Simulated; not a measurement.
# MoS2: symmetry broken, then relaxed, part 3 of 3

The task, for MoS2: disturb the structure and relax it again.

DFT PBE+D3(BJ), scalar-relativistic, plane waves, PAW. Earlier steps stand in the parts before.

### 9 The disturbed cell, one point

The input, input.yaml:

```yaml
crystal:
  lattice:
    - [1.5764743774, 0.9101779062, 5.9965349831]
    - [-1.5764743774, 0.9101779062, 5.9965349831]
    - [0.0, -1.8203558124, 5.9965349831]
  atoms:
    - { symbol: Mo, position: [0.0367429465, -0.0318739082, -0.0206646012] }
    - { symbol: S, position: [0.7902848014, 0.7216679467, 0.7328772537] }
    - { symbol: S, position: [0.506272252, 0.6435059614, 0.6210873474] }
basis:
  ecutwfc: 420
kpoints:
  mp_grid: { grid: [12, 12, 12] }
hamiltonian:
  xc: pbe
  dispersion: d3bj
scf:
  occupations: { method: gaussian, width: 0.05 }
output:
  forces: true
  stress: true
  eigenvalues: true
```

Run with:

```console
dft run input.yaml --threads 2 --pin off --max-ram 5120MiB --backend cpu --events-out ev --progress --plain --runs-dir out
```

What it wrote, shortened:

```text
Warning: RAYON_NUM_THREADS=2 ignored (pool sized by the plan → 2); use --threads N
[...]
Pseudopotentials: kind: paw
Pseudopotential: Mo, paw, valence charge 14, recommended cutoff 420 eV (normal), Mo.paw
Pseudopotential: S, paw, valence charge 6, recommended cutoff 420 eV (normal), S.paw
Functional definition: PBE
[...]
Crystal: 3 atoms, lattice volume = 51.626 Å³
[...]
  atom   3  S      7.30419457     3.86274221    -9.51303703
[...]
--- Stress (GPa, compression-positive) ---
       25.711322      13.447050     -28.965075
       13.447050      15.927041     -15.851367
      -28.965075     -15.851368      40.165476
  P = ⅓ Tr σ = 27.2679 GPa (272.679 kbar)
--- Band table (eV; the first three rows and the last of 868) ---
  k-point 0: bands = ["-49.9557", "-24.4132", "-23.9933", "-23.8699", "-4.0031", "-1.8116", "4.0660", "6.8004", "6.8120", "8.3581", "9.6696", "9.7884", "11.7641", "12.5374", "13.4639", "14.6515", "14.9491"]
[...]
```

It took 16 s on 2 threads of Intel Xeon 6975P-C (Granite Rapids), shared host; peak memory 1 GiB.

### 10 Relaxation of the disturbed structure

input.yaml, as its differences from that of step 9:

```diff
@@ -22 +22,6 @@
   eigenvalues: true
+relax:
+  adjacent_minimum: "off"
+  f_tol: 0.01
+  max_steps: 80
+  cell: { stress_tol: 0.1 }
```

Run with:

```console
dft run input.yaml --threads 2 --pin off --max-ram 5120MiB --backend cpu --events-out ev --progress --plain --runs-dir out
```

What it wrote:

```text
Warning: RAYON_NUM_THREADS=2 ignored (pool sized by the plan → 2); use --threads N
basis.fft_grid_basis auto: the FFT boxes are laid along the combinations [[1, 0, -1], [0, 1, -1], [0, 0, 1]] of the cell's own vectors, 3.153, 3.153 and 6.267 Å long. The dense box has 24×24×45 points. Along the cell's own vectors, as sized, it would have 45×45×45, 3.52 times as many. basis.fft_grid_basis: typed keeps the cell's own vectors: state it where this run's energies or levels are differenced outside the engine with another run's, or held beside a run that keeps those vectors.
[... 9 set-up lines as earlier in the session ...]
Crystal: 3 atoms, lattice volume = 51.626 Å³
Basis set: ecut = 420 eV, 999 PW (Γ), FFT grids on a1−a3, a2−a3, a3, exchange–correlation on 48×48×90 points (8 copies of the dense FFT grid, shifted against one another)
Bands: 17, of which v1, the nominal top of the filled ones, is band 13 counted from 1 (12 counted from 0)
Symmetry: 1 space group operations
Space group: P1 (ITA 1), of the structure as read, at distance tolerance 3.7e-5 Å
k-points: 868 of 1728 (time reversal used)
[... 8 set-up lines as earlier in the session ...]
SCF iter   1: F=—  HF=-6761.860037 eV  |F-HF|=—  |Δ(HF+E_count)|=         —  Δρ=8.10e-3  dr2=2.92e-2  ethr=1.77e-3  ⟨swp⟩=6.1  Hψ=84926  notcnv=0
preconditioner: auto → LDOS  [metal: Δε(μ)=0.004 eV  Ē_g=8.678 eV  σ=0.050 eV  W_gap=0.05  n_scr=16 (ndim 8)  ℏωp=21.9 eV  f_vac=0.021  D(μ)=0.50/eV (n_scr^D=2)  β→1.0]
SCF iter   2: F=—  HF=-6761.868687 eV  |F-HF|=—  |Δ(HF+E_count)|=   8.65e-3  Δρ=5.97e-3  dr2=5.50e-2  ethr=1.12e-4  ⟨swp⟩=2.5  Hψ=33103  notcnv=0
SCF iter   3: F=—  HF=-6761.859664 eV  |F-HF|=—  |Δ(HF+E_count)|=   9.02e-3  Δρ=2.93e-3  dr2=1.49e-2  ethr=1.12e-4  ⟨swp⟩=2.1  Hψ=25268  notcnv=0
SCF iter   4: F=—  HF=-6761.857285 eV  |F-HF|=—  |Δ(HF+E_count)|=   2.38e-3  Δρ=5.92e-4  dr2=6.62e-4  ethr=5.71e-5  ⟨swp⟩=2.6  Hψ=19535  notcnv=0
SCF iter   5: F=—  HF=-6761.857173 eV  |F-HF|=—  |Δ(HF+E_count)|=   1.11e-4  Δρ=2.04e-4  dr2=3.07e-5  ethr=2.55e-6  ⟨swp⟩=2.0  Hψ=20647  notcnv=0
SCF iter   6: F=—  HF=-6761.857174 eV  |F-HF|=—  |Δ(HF+E_count)|=   8.76e-7  Δρ=5.56e-5  dr2=1.36e-6  ethr=1.18e-7  ⟨swp⟩=2.1  Hψ=21201  notcnv=0
SCF iter   7: F=-6761.857174 eV  HF=-6761.857174 eV  |F-HF|=8.99e-9  |Δ(HF+E_count)|=   1.57e-7  Δρ=1.11e-5  dr2=4.27e-8  ethr=3.85e-10  ⟨swp⟩=4.8  Hψ=80066  notcnv=0
SCF 1 converged in 7 iterations: F = -6761.857174 eV  dr2 = 4.27e-8
relax step   1: F+E_penalty+E_count = -6761.85717431 eV  Δ(F+E_penalty+E_count) = +0.000e0 eV  max|allowed force component| = 9.513e0 eV/Å  Δτ_max = 0.0000 Å  P = +27.268 GPa  Ω = 51.626 Å³  (7 SCF iters, dr2 threshold 1.00e-7 eV, accepted)
Crystal: 3 atoms, lattice volume = 53.138 Å³
Basis set: ecut = 420 eV, 1027 PW (Γ), FFT grids on a1−a3, a2−a3, a3, exchange–correlation on 48×48×90 points (8 copies of the dense FFT grid, shifted against one another)
[... 2 set-up lines as earlier in the session ...]
iter 1 solved again at ethr=1.33e-3 eV; its pass at ethr=3.10e-3 eV (dr2=3.47e-1 eV) is discarded
SCF iter   1: F=—  HF=-6764.041806 eV  |F-HF|=—  |Δ(HF+E_count)|=         —  Δρ=2.30e-2  dr2=3.44e-1  ethr=1.33e-3  ⟨swp⟩=1.0  Hψ=103515  notcnv=0
preconditioner: auto → none  [insulator: Δε(μ)=0.793 eV  Ē_g=8.230 eV  σ=0.050 eV  W_gap=1.00  n_scr=16 (ndim 8)  ℏωp=21.6 eV  f_vac=0.011  D(μ)=0.00/eV (n_scr^D=0)  ε∞_Penn≈7.9]
SCF iter   2: F=—  HF=-6764.080738 eV  |F-HF|=—  |Δ(HF+E_count)|=   3.89e-2  Δρ=2.15e-2  dr2=7.54e-1  ethr=1.32e-3  ⟨swp⟩=3.1  Hψ=27242  notcnv=0
SCF iter   3: F=—  HF=-6763.972894 eV  |F-HF|=—  |Δ(HF+E_count)|=   1.08e-1  Δρ=8.68e-3  dr2=3.76e-2  ethr=1.32e-3  ⟨swp⟩=2.4  Hψ=25644  notcnv=0
SCF iter   4: F=—  HF=-6763.973304 eV  |F-HF|=—  |Δ(HF+E_count)|=   4.10e-4  Δρ=4.66e-3  dr2=2.26e-2  ethr=1.44e-4  ⟨swp⟩=2.2  Hψ=24089  notcnv=0
SCF iter   5: F=—  HF=-6763.970292 eV  |F-HF|=—  |Δ(HF+E_count)|=   3.01e-3  Δρ=2.06e-3  dr2=8.32e-4  ethr=8.69e-5  ⟨swp⟩=2.3  Hψ=21381  notcnv=0
SCF iter   6: F=—  HF=-6763.970485 eV  |F-HF|=—  |Δ(HF+E_count)|=   1.94e-4  Δρ=3.59e-4  dr2=2.83e-5  ethr=3.20e-6  ⟨swp⟩=2.7  Hψ=26832  notcnv=0
SCF iter   7: F=—  HF=-6763.970434 eV  |F-HF|=—  |Δ(HF+E_count)|=   5.16e-5  Δρ=9.83e-5  dr2=1.75e-6  ethr=1.09e-7  ⟨swp⟩=2.9  Hψ=27525  notcnv=0
SCF iter   8: F=-6763.970434 eV  HF=-6763.970434 eV  |F-HF|=2.27e-8  |Δ(HF+E_count)|=   6.08e-7  Δρ=2.07e-5  dr2=7.49e-8  ethr=1.15e-9  ⟨swp⟩=6.4  Hψ=71313  notcnv=0
SCF 2 converged in 8 iterations: F = -6763.970434 eV  dr2 = 7.49e-8
relax step   2: F+E_penalty+E_count = -6763.97043440 eV  Δ(F+E_penalty+E_count) = -2.113e0 eV  max|allowed force component| = 1.095e0 eV/Å  Δτ_max = 0.1948 Å  P = -0.632 GPa  Ω = 53.138 Å³  energy of the carried Pulay correction = -2.185e-4 eV  (8 SCF iters, dr2 threshold 3.00e-7 eV, accepted)
Crystal: 3 atoms, lattice volume = 51.970 Å³
Basis set: ecut = 420 eV, 1003 PW (Γ), FFT grids on a1−a3, a2−a3, a3, exchange–correlation on 48×48×90 points (8 copies of the dense FFT grid, shifted against one another)
iter 1 solved again at ethr=2.74e-5 eV; its pass at ethr=3.10e-3 eV (dr2=7.13e-3 eV) is discarded
SCF iter   1: F=—  HF=-6764.020553 eV  |F-HF|=—  |Δ(HF+E_count)|=         —  Δρ=3.11e-3  dr2=8.01e-3  ethr=2.74e-5  ⟨swp⟩=1.0  Hψ=90510  notcnv=0
preconditioner: auto → none  [insulator: Δε(μ)=0.815 eV  Ē_g=8.207 eV  σ=0.050 eV  W_gap=1.00  n_scr=16 (ndim 8)  ℏωp=21.9 eV  f_vac=0.008  D(μ)=0.00/eV (n_scr^D=0)  ε∞_Penn≈8.1]
SCF iter   2: F=—  HF=-6764.018966 eV  |F-HF|=—  |Δ(HF+E_count)|=   1.59e-3  Δρ=1.37e-3  dr2=8.21e-4  ethr=2.74e-5  ⟨swp⟩=2.0  Hψ=20832  notcnv=0
SCF iter   3: F=—  HF=-6764.018853 eV  |F-HF|=—  |Δ(HF+E_count)|=   1.13e-4  Δρ=7.04e-4  dr2=1.11e-4  ethr=3.16e-6  ⟨swp⟩=2.0  Hψ=20705  notcnv=0
SCF iter   4: F=—  HF=-6764.018827 eV  |F-HF|=—  |Δ(HF+E_count)|=   2.63e-5  Δρ=1.91e-4  dr2=1.03e-5  ethr=4.27e-7  ⟨swp⟩=2.1  Hψ=22323  notcnv=0
SCF iter   5: F=—  HF=-6764.018828 eV  |F-HF|=—  |Δ(HF+E_count)|=   9.93e-7  Δρ=2.87e-5  dr2=3.52e-7  ethr=3.97e-8  ⟨swp⟩=2.1  Hψ=25188  notcnv=0
SCF iter   6: F=-6764.018828 eV  HF=-6764.018828 eV  |F-HF|=1.41e-9  |Δ(HF+E_count)|=   4.35e-8  Δρ=4.18e-6  dr2=8.00e-9  ethr=1.15e-9  ⟨swp⟩=5.0  Hψ=62748  notcnv=0
SCF 3 converged in 6 iterations: F = -6764.018828 eV  dr2 = 8.00e-9
relax step   3: F+E_penalty+E_count = -6764.01882821 eV  Δ(F+E_penalty+E_count) = -4.839e-2 eV  max|allowed force component| = 6.355e-1 eV/Å  Δτ_max = 0.0372 Å  P = +0.337 GPa  Ω = 51.970 Å³  energy of the carried Pulay correction = -5.036e-5 eV  (6 SCF iters, dr2 threshold 3.00e-7 eV, accepted)
[... 11 lines left out ...]
relax step   4: F+E_penalty+E_count = -6764.03887334 eV  Δ(F+E_penalty+E_count) = -2.005e-2 eV  max|allowed force component| = 3.891e-2 eV/Å  Δτ_max = 0.1931 Å  P = +0.171 GPa  Ω = 52.100 Å³  energy of the carried Pulay correction = -6.929e-5 eV  (6 SCF iters, dr2 threshold 3.00e-7 eV, accepted)
[... 10 lines left out ...]
relax step   5: F+E_penalty+E_count = -6764.04693516 eV  Δ(F+E_penalty+E_count) = -8.062e-3 eV  max|allowed force component| = 4.855e-2 eV/Å  Δτ_max = 0.0632 Å  P = -0.068 GPa  Ω = 52.038 Å³  energy of the carried Pulay correction = -6.025e-5 eV  (6 SCF iters, dr2 threshold 3.00e-7 eV, accepted)
[... 12 lines left out ...]
relax step   6: F+E_penalty+E_count = -6764.04937480 eV  Δ(F+E_penalty+E_count) = -2.440e-3 eV  max|allowed force component| = 2.173e-2 eV/Å  Δτ_max = 0.0210 Å  P = +0.031 GPa  Ω = 51.733 Å³  energy of the carried Pulay correction = -1.577e-5 eV  (6 SCF iters, dr2 threshold 3.00e-7 eV, accepted)
[... 12 lines left out ...]
relax step   7: F+E_penalty+E_count = -6764.05044114 eV  Δ(F+E_penalty+E_count) = -1.066e-3 eV  max|allowed force component| = 3.254e-3 eV/Å  Δτ_max = 0.0242 Å  P = +0.005 GPa  Ω = 51.643 Å³  energy of the carried Pulay correction = -2.490e-6 eV  (6 SCF iters, dr2 threshold 3.00e-7 eV, accepted)
[... 1 set-up line as earlier in the session ...]
iter 1 solved again at ethr=1.95e-7 eV; its pass at ethr=3.10e-3 eV (dr2=5.07e-5 eV) is discarded
SCF iter   1: F=—  HF=-6764.050441 eV  |F-HF|=—  |Δ(HF+E_count)|=         —  Δρ=1.36e-5  dr2=5.50e-9  ethr=1.95e-7  ⟨swp⟩=3.0  Hψ=123086  notcnv=0
eigensolver tolerance schedule: the retry pair's looser diagonalisation over-reported the residual by 9204.14 of it (diagonalisation noise at 1.37 of the residual, at the tolerance the schedule requests for it); recorded, not acted on — ethr = c·dr2/N_el stays at c = 1.0e-1
preconditioner: auto → none  [insulator: Δε(μ)=0.791 eV  Ē_g=8.206 eV  σ=0.050 eV  W_gap=1.00  n_scr=16 (ndim 8)  ℏωp=21.9 eV  f_vac=0.008  D(μ)=0.00/eV (n_scr^D=0)  ε∞_Penn≈8.1]
SCF iter   2: F=—  HF=-6764.050444 eV  |F-HF|=—  |Δ(HF+E_count)|=   2.59e-6  Δρ=6.84e-6  dr2=2.37e-9  ethr=2.12e-11  ⟨swp⟩=3.1  Hψ=33970  notcnv=0
SCF iter   3: F=—  HF=-6764.050444 eV  |F-HF|=—  |Δ(HF+E_count)|=   1.40e-7  Δρ=4.70e-6  dr2=2.90e-10  ethr=9.11e-12  ⟨swp⟩=2.0  Hψ=20587  notcnv=0
iter 4 did not close the SCF: its close was put off for the readings that it lacked (scf_convergence_deferred on its scf_iter line)
SCF iter   4: F=-6764.050444 eV  HF=-6764.050444 eV  |F-HF|=4.82e-11  |Δ(HF+E_count)|=   1.31e-7  Δρ=2.82e-7  dr2=9.08e-11  ethr=1.12e-12  ⟨swp⟩=2.0  Hψ=21810  notcnv=0
iter 5 did not close the SCF: its close was put off for the readings that it lacked (scf_convergence_deferred on its scf_iter line)
SCF iter   5: F=-6764.050444 eV  HF=-6764.050444 eV  |F-HF|=6.37e-12  |Δ(HF+E_count)|=  4.55e-12  Δρ=1.02e-7  dr2=9.82e-12  ethr=1.00e-12  ⟨swp⟩=1.0  Hψ=14756  notcnv=0
iter 6 did not close the SCF: its close was put off for the readings that it lacked (scf_convergence_deferred on its scf_iter line)
SCF iter   6: F=-6764.050444 eV  HF=-6764.050444 eV  |F-HF|=9.09e-13  |Δ(HF+E_count)|=    0.00e0  Δρ=2.60e-8  dr2=5.95e-13  ethr=1.00e-12  ⟨swp⟩=1.0  Hψ=14756  notcnv=0
iter 7 did not close the SCF: its close was put off for the readings that it lacked (scf_convergence_deferred on its scf_iter line)
SCF iter   7: F=-6764.050444 eV  HF=-6764.050444 eV  |F-HF|=1.82e-12  |Δ(HF+E_count)|=    0.00e0  Δρ=1.29e-8  dr2=9.61e-14  ethr=1.00e-12  ⟨swp⟩=1.0  Hψ=14756  notcnv=0
SCF iter   8: F=-6764.050444 eV  HF=-6764.050444 eV  |F-HF|=0.00e0  |Δ(HF+E_count)|=    0.00e0  Δρ=2.67e-9  dr2=6.25e-15  ethr=1.00e-12  ⟨swp⟩=1.7  Hψ=34256  notcnv=0
SCF 8 converged in 8 iterations: F = -6764.050444 eV  dr2 = 6.25e-15
relax step   8: F+E_penalty+E_count = -6764.05044378 eV  Δ(F+E_penalty+E_count) = -2.648e-6 eV  max|allowed force component| = 3.254e-3 eV/Å  Δτ_max = 0.0000 Å  P = +0.001 GPa  Ω = 51.643 Å³  stress off target by 6.20e-2 GPa  SCF on the basis re-selected at this cell (its energy is not comparable with the rows above)  (8 SCF iters)
basis re-selected at this cell: Δ(F+E_penalty+E_count) = -2.648e-6 eV, ΔP = -0.004 GPa vs the last step (what re-selecting the basis moved, of the pressure what is left beyond the Pulay correction that the steps carried, after the strain that the cell walked since its last selection, with what the two solves' SCF thresholds leave and, on support functions, any second-order correction that the steps lacked; it is no measure of the basis error at this ecutwfc). This SCF's stress stands 6.20e-2 GPa from its target on what of the cell is left free (relax.cell.stress_tol is 1.00e-1 GPa) and its largest allowed force component is 3.25e-3 eV/Å (relax.f_tol is 1.00e-2 eV/Å): within both
SCF converged after 8 iterations
Free energy (F): -6764.050444 eV
Harris-Foulkes:  -6764.050444 eV  (|F-HF|=0.00e0)
Internal energy: -6764.050444 eV  (E = F + TS)
E sigma→0 (E₀):  -6764.050444 eV
Fermi energy:    12.023448 eV
--- Per-component energies (eV) ---
  E_band       = -141.006654
  E_kinetic    = 657.244411
  E_local      = -1852.036840  (includes V_loc(G=0)·N_el)
  E_nonlocal   = 199.300567
  E_hartree    = 706.830313
  E_xc         = -379.040553
  E_vxc        = -405.749604  (∫ρ·V_xc dr)
  E_paw        = -4401.597453  (= ΣΔE_a)
  E_vpaw       = -153.425855  (= ΣTr[D̂ρ^β])
  E_aug_tail   = 0.000040  (compensation charges beyond the density's cutoff)
  E_ewald      = -1693.430261
  E_disp       = -1.320666  (pairwise vdW)
  E_smearing   = -0.000000  (= −TS)
  E_closure    = -0.000000  (closes the sum)
  Σ components = -6764.050444   (vs F -6764.050444, Δ=0.00e0)
--- Forces (eV/Å), atoms counted from 1 ---
  atom   1  Mo    -0.00133668    -0.00048293     0.00111103
  atom   2  S      0.00325384     0.00188055    -0.00043513
  atom   3  S     -0.00191716    -0.00139761    -0.00067592
  max |Σ_I F_I| component: 1.99e-8 eV/Å
--- Stress (GPa, compression-positive) ---
        0.024516       0.031429       0.030967
        0.031429      -0.015805       0.021309
        0.030967       0.021309      -0.006884
  P = ⅓ Tr σ = 0.0006 GPa (0.006 kbar)
--- Band table (eV; the first three rows and the last of 868) ---
  k-point 0: bands = ["-49.9896", "-24.1515", "-23.9084", "-23.9078", "-3.5838", "-1.7843", "4.4573", "8.2378", "8.2423", "9.3310", "9.3329", "10.2752", "10.5389", "13.5725", "13.5747", "13.9898", "13.9939"]
  k-point 1: bands = ["-49.9867", "-24.1459", "-23.9365", "-23.9144", "-3.4741", "-1.7520", "4.5871", "8.0039", "8.3544", "8.9618", "9.1592", "10.2558", "10.6622", "13.5094", "13.6474", "13.7368", "13.8968"]
  k-point 2: bands = ["-49.9790", "-24.1307", "-24.0130", "-23.9318", "-3.1608", "-1.6595", "4.9247", "7.4539", "8.2413", "8.6683", "8.7559", "10.1937", "10.4855", "13.0023", "13.6141", "13.7178", "14.1514"]
  k-point 867: bands = ["-49.9896", "-24.1516", "-23.9084", "-23.9078", "-3.2111", "-2.3883", "5.7246", "7.8356", "8.2145", "8.2189", "9.3758", "9.3779", "11.6309", "13.7047", "13.7089", "13.8027", "13.8045"]
--- Relaxed structure (7 steps of the walk, 7 accepted, 1 SCFs on fresh bases) ---
  F+E_penalty+E_count = -6764.05044378 eV   max|allowed force component| = 3.254e-3 eV/Å   (the final SCF, on the basis selected at the relaxed cell)
  cell:  # Å, volume = 51.6426 Å³
    - [1.5754550142408088, 0.9093460039897462, 5.997725013770694]
    - [-1.577285964914469, 0.9098653386033534, 5.99812753955248]
    - [-0.000465718368363368, -1.821324394034002, 5.9982470040052265]
  atoms:
    - { symbol: Mo, position: [1.4247420444140557e-6, 1.93418041237296e-5, 2.6886875585890094e-5] }
    - { symbol: S, position: [0.7536034978425976, 0.7535343193866425, 0.7534693866215849] }
    - { symbol: S, position: [0.5796950773153579, 0.5797463387092336, 0.5798037264028288] }
```

It took 2.5 min on 2 threads of Intel Xeon 6975P-C (Granite Rapids), shared host; peak memory 1.1 GiB.

Step by step:

```csv
step,energy from step 1 (eV/cell),largest force component (eV/Å),pressure (GPa),volume (Å³)
1,0.0000,9.5130,27.27,51.63
2,-2.1133,1.0946,-0.63,53.14
3,-2.1617,0.6355,0.34,51.97
4,-2.1817,0.0389,0.17,52.10
5,-2.1898,0.0486,-0.07,52.04
6,-2.1922,0.0217,0.03,51.73
7,-2.1933,0.0033,0.01,51.64
8,-2.1933,0.0033,0.00,51.64
```

Step 1 is the start. Step 8 repeats the geometry before it on a plane-wave basis chosen anew for that cell, so its energy need not be comparable with the rows above.

|  | before | after | change |
| --- | --- | --- | --- |
| a (Å) | 6.267 | 6.268 | 0.0 % |
| b (Å) | 6.267 | 6.268 | 0.0 % |
| c (Å) | 6.267 | 6.269 | 0.0 % |
| volume (Å³/atom) | 17.21 | 17.21 | 0.0 % |
| shortest distance (Å) | 1.954 | 2.399 | +22.8 % |
| space group (0.01 Å) | P1 | R3m | changed |

### 11 Outcome

This closing draws on all 3 parts. Changes of volume or cell count from the first structure of part 1.

| quantity | value |
| --- | --- |
| cost of the disturbance (symmetry broken, then relaxed, step 4) | 1088.2 meV/atom |
| end of the relaxation, from the reference (symmetry broken, then relaxed, step 4) | +0.0 meV/atom |
| final space group (symmetry broken, then relaxed, step 4) | R3m (tolerance 0.05 Å; reference R3m) |
| volume change (symmetry broken, then relaxed, step 4) | +0.01 % |
| cost of the disturbance (symmetry broken, then relaxed, step 8) | 731.1 meV/atom |
| end of the relaxation, from the reference (symmetry broken, then relaxed, step 8) | +0.0 meV/atom |
| final space group (symmetry broken, then relaxed, step 8) | R3m (tolerance 0.05 Å; reference R3m) |
| volume change (symmetry broken, then relaxed, step 8) | +0.03 % |
| step 3, run with mp_grid.shift [0.5, 0.5, 0.5], pseudopotentials.kind paw, pseudopotentials.source jth (against step 2) | converged; the gap on the mesh goes from 0.79 to 0.84 eV |

In words: Symmetry broken, then relaxed, step 4: the relaxation returns to the undisturbed structure, within 1.5 meV/atom: a sign of a true local minimum against this disturbance. Symmetry broken, then relaxed, step 8: the relaxation returns to the undisturbed structure, within 1.5 meV/atom: a sign of a true local minimum against this disturbance.
